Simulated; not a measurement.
# Molecular dynamics of Na₃AgO₂

Input:

```yaml
accuracy: low
crystal:
  lattice:
    - [5.463, 0.0, 0.0]
    - [0.0, 10.926, 0.0]
    - [0.0, 0.0, 5.926]
  atoms:
    - { symbol: Na, position: [0.52008535, 0.03493384, 0.21435712] }
    - { symbol: Na, position: [-0.03892672, 0.47884594, 0.14631] }
    - { symbol: Na, position: [0.02843561, 0.2368584, 0.32695973] }
    - { symbol: Na, position: [0.45939542, 0.27662312, 0.66190958] }
    - { symbol: Na, position: [0.44034306, 0.2935292, 0.14636406] }
    - { symbol: Na, position: [-0.04543121, 0.20584087, 0.80351081] }
    - { symbol: Ag, position: [0.00796584, 0.00820015, -0.02776412] }
    - { symbol: Ag, position: [-0.01039526, 0.0120038, 0.50056201] }
    - { symbol: O, position: [0.27089538, 0.15763228, -0.05806626] }
    - { symbol: O, position: [0.21293639, 0.37613189, 0.43841179] }
    - { symbol: O, position: [0.27894105, 0.88590809, 0.49618172] }
    - { symbol: O, position: [0.2129051, 0.66057719, 0.0851664] }
    - { symbol: Na, position: [-0.03264168, 0.46282084, 0.70577745] }
    - { symbol: Na, position: [0.50592997, 0.02144796, 0.70830599] }
    - { symbol: Na, position: [0.43758737, 0.77349926, 0.82761891] }
    - { symbol: Na, position: [-0.01559132, 0.75021278, 0.3305084] }
    - { symbol: Na, position: [-0.02381481, 0.80440595, 0.78663831] }
    - { symbol: Na, position: [0.49637269, 0.7458779, 0.27203296] }
    - { symbol: Ag, position: [0.49332807, 0.49877128, 0.50574973] }
    - { symbol: Ag, position: [0.48365051, 0.50965852, 0.02975289] }
    - { symbol: O, position: [0.76771022, 0.61211506, 0.52981727] }
    - { symbol: O, position: [0.70785594, 0.90631766, -0.06111458] }
    - { symbol: O, position: [0.71320875, 0.33886417, -0.08029513] }
    - { symbol: O, position: [0.7027333, 0.13543204, 0.52353337] }
basis:
  ecutwfc: 420.0
kpoints:
  mp_grid: { grid: [2, 1, 2] }
hamiltonian:
  xc: pbesol
scf:
  occupations: { method: fermi_dirac, width: 0.002 }
  lower_state_search: "off"
md:
  timestep: 1
  n_steps: 200
  ensemble: nve
  temperature: 1560.0
  initial_velocities: maxwell_boltzmann
  seed: 897324
```

Run as:

```bash
$ dft run input.yaml --threads 2 --pin off --max-ram 5120MiB --backend cpu --events-out ev --progress --plain --runs-dir out
```

It goes on from the last frame of an earlier run, with new velocities.

Output, in part (step lines):

```
md step     0: t =     0.00 fs  T =  1560.0 K  F+E_penalty+E_count = -52285.29342337 eV  E_kin = 4.637849 eV  conserved = -52280.65557461 eV  (11 SCF iters)
md step     1: t =     1.00 fs  T =  1560.4 K  F+E_penalty+E_count = -52285.29470347 eV  E_kin = 4.639022 eV  conserved = -52280.65568175 eV  (9 SCF iters)
md step     2: t =     2.00 fs  T =  1558.8 K  F+E_penalty+E_count = -52285.28995907 eV  E_kin = 4.634165 eV  conserved = -52280.65579358 eV  (9 SCF iters)
md step     3: t =     3.00 fs  T =  1554.6 K  F+E_penalty+E_count = -52285.27774891 eV  E_kin = 4.621855 eV  conserved = -52280.65589427 eV  (9 SCF iters)
md step     4: t =     4.00 fs  T =  1547.6 K  F+E_penalty+E_count = -52285.25685475 eV  E_kin = 4.600890 eV  conserved = -52280.65596512 eV  (9 SCF iters)
md step     5: t =     5.00 fs  T =  1537.4 K  F+E_penalty+E_count = -52285.22655269 eV  E_kin = 4.570565 eV  conserved = -52280.65598771 eV  (4 SCF iters)
md step     6: t =     6.00 fs  T =  1524.0 K  F+E_penalty+E_count = -52285.18686797 eV  E_kin = 4.530919 eV  conserved = -52280.65594939 eV  (4 SCF iters)
md step     7: t =     7.00 fs  T =  1507.9 K  F+E_penalty+E_count = -52285.13876846 eV  E_kin = 4.482925 eV  conserved = -52280.65584373 eV  (4 SCF iters)
[... lines left out ...]
md step   200: t =   200.00 fs  T =  1475.3 K  F+E_penalty+E_count = -52285.04128943 eV  E_kin = 4.386000 eV  conserved = -52280.65528965 eV  (9 SCF iters)
```

The steps, from the saved trajectory:

```csv
time (fs),T (K),potential energy less start (eV),conserved less start (meV/atom)
0.0,1560,0.000,0.00
6.0,1524,0.107,-0.02
12.0,1418,0.423,0.04
18.0,1436,0.368,0.04
24.0,1629,-0.205,0.02
30.0,1890,-0.980,-0.01
36.0,2055,-1.472,-0.03
42.0,2027,-1.388,0.01
48.0,1943,-1.137,0.02
54.0,1872,-0.929,0.01
60.0,1792,-0.690,0.03
66.0,1781,-0.657,0.01
72.0,1777,-0.644,-0.01
78.0,1719,-0.474,0.02
84.0,1731,-0.507,0.02
90.0,1816,-0.762,-0.05
96.0,1744,-0.549,-0.03
102.0,1513,0.138,-0.02
108.0,1230,0.983,0.06
114.0,1180,1.131,0.06
120.0,1356,0.605,-0.03
126.0,1448,0.334,0.00
132.0,1482,0.233,0.02
138.0,1492,0.202,-0.04
144.0,1292,0.795,-0.02
150.0,1024,1.596,0.09
156.0,1126,1.294,0.09
162.0,1590,-0.091,-0.02
168.0,1957,-1.182,-0.07
174.0,1994,-1.290,-0.03
180.0,1833,-0.811,0.02
186.0,1683,-0.366,0.03
192.0,1581,-0.061,0.02
198.0,1501,0.174,0.01
```

All steps were run. The conserved energy stayed within 0.12 meV per atom of its start (net change 0.012 meV per atom), so the integration is sound. A run of 0.2 ps of so small a system gives no equilibrium averages. The smearing is very narrow for this mesh. Limits of this set-up: coarse k mesh, low accuracy level.

Mean squared displacements from the first frame to the last, about the centre of mass: Na 0.70 Å², Ag 0.14 Å², O 0.29 Å².

Last frame:

```xyz
24
Lattice="5.4630 0.0000 0.0000 0.0000 10.9260 0.0000 0.0000 0.0000 5.9260" Properties=species:S:1:pos:R:3
Na 2.765 -0.045 0.837
Na -0.460 5.784 1.708
Na 0.045 2.565 1.168
Na 1.970 2.898 4.335
Na 3.044 3.131 1.623
Na -0.657 2.409 4.760
Ag 0.083 0.056 0.022
Ag 0.049 0.138 2.974
O 1.182 1.605 -0.275
O 1.044 4.276 2.943
O 1.480 9.629 3.072
O 1.241 6.825 -0.281
Na 0.008 5.513 4.547
Na 2.555 0.187 4.149
Na 2.817 8.494 4.453
Na 1.127 8.504 1.101
Na 0.013 8.425 4.353
Na 3.780 8.448 1.875
Ag 2.245 5.738 2.912
Ag 2.432 5.142 0.121
O 3.937 6.885 3.019
O 4.085 9.513 0.009
O 4.303 4.063 -0.162
O 4.334 1.723 2.754
```

Time of the run: 16 min on 2 threads of Arm Neoverse V1, with other jobs on the host, peak memory 0.92 GiB.
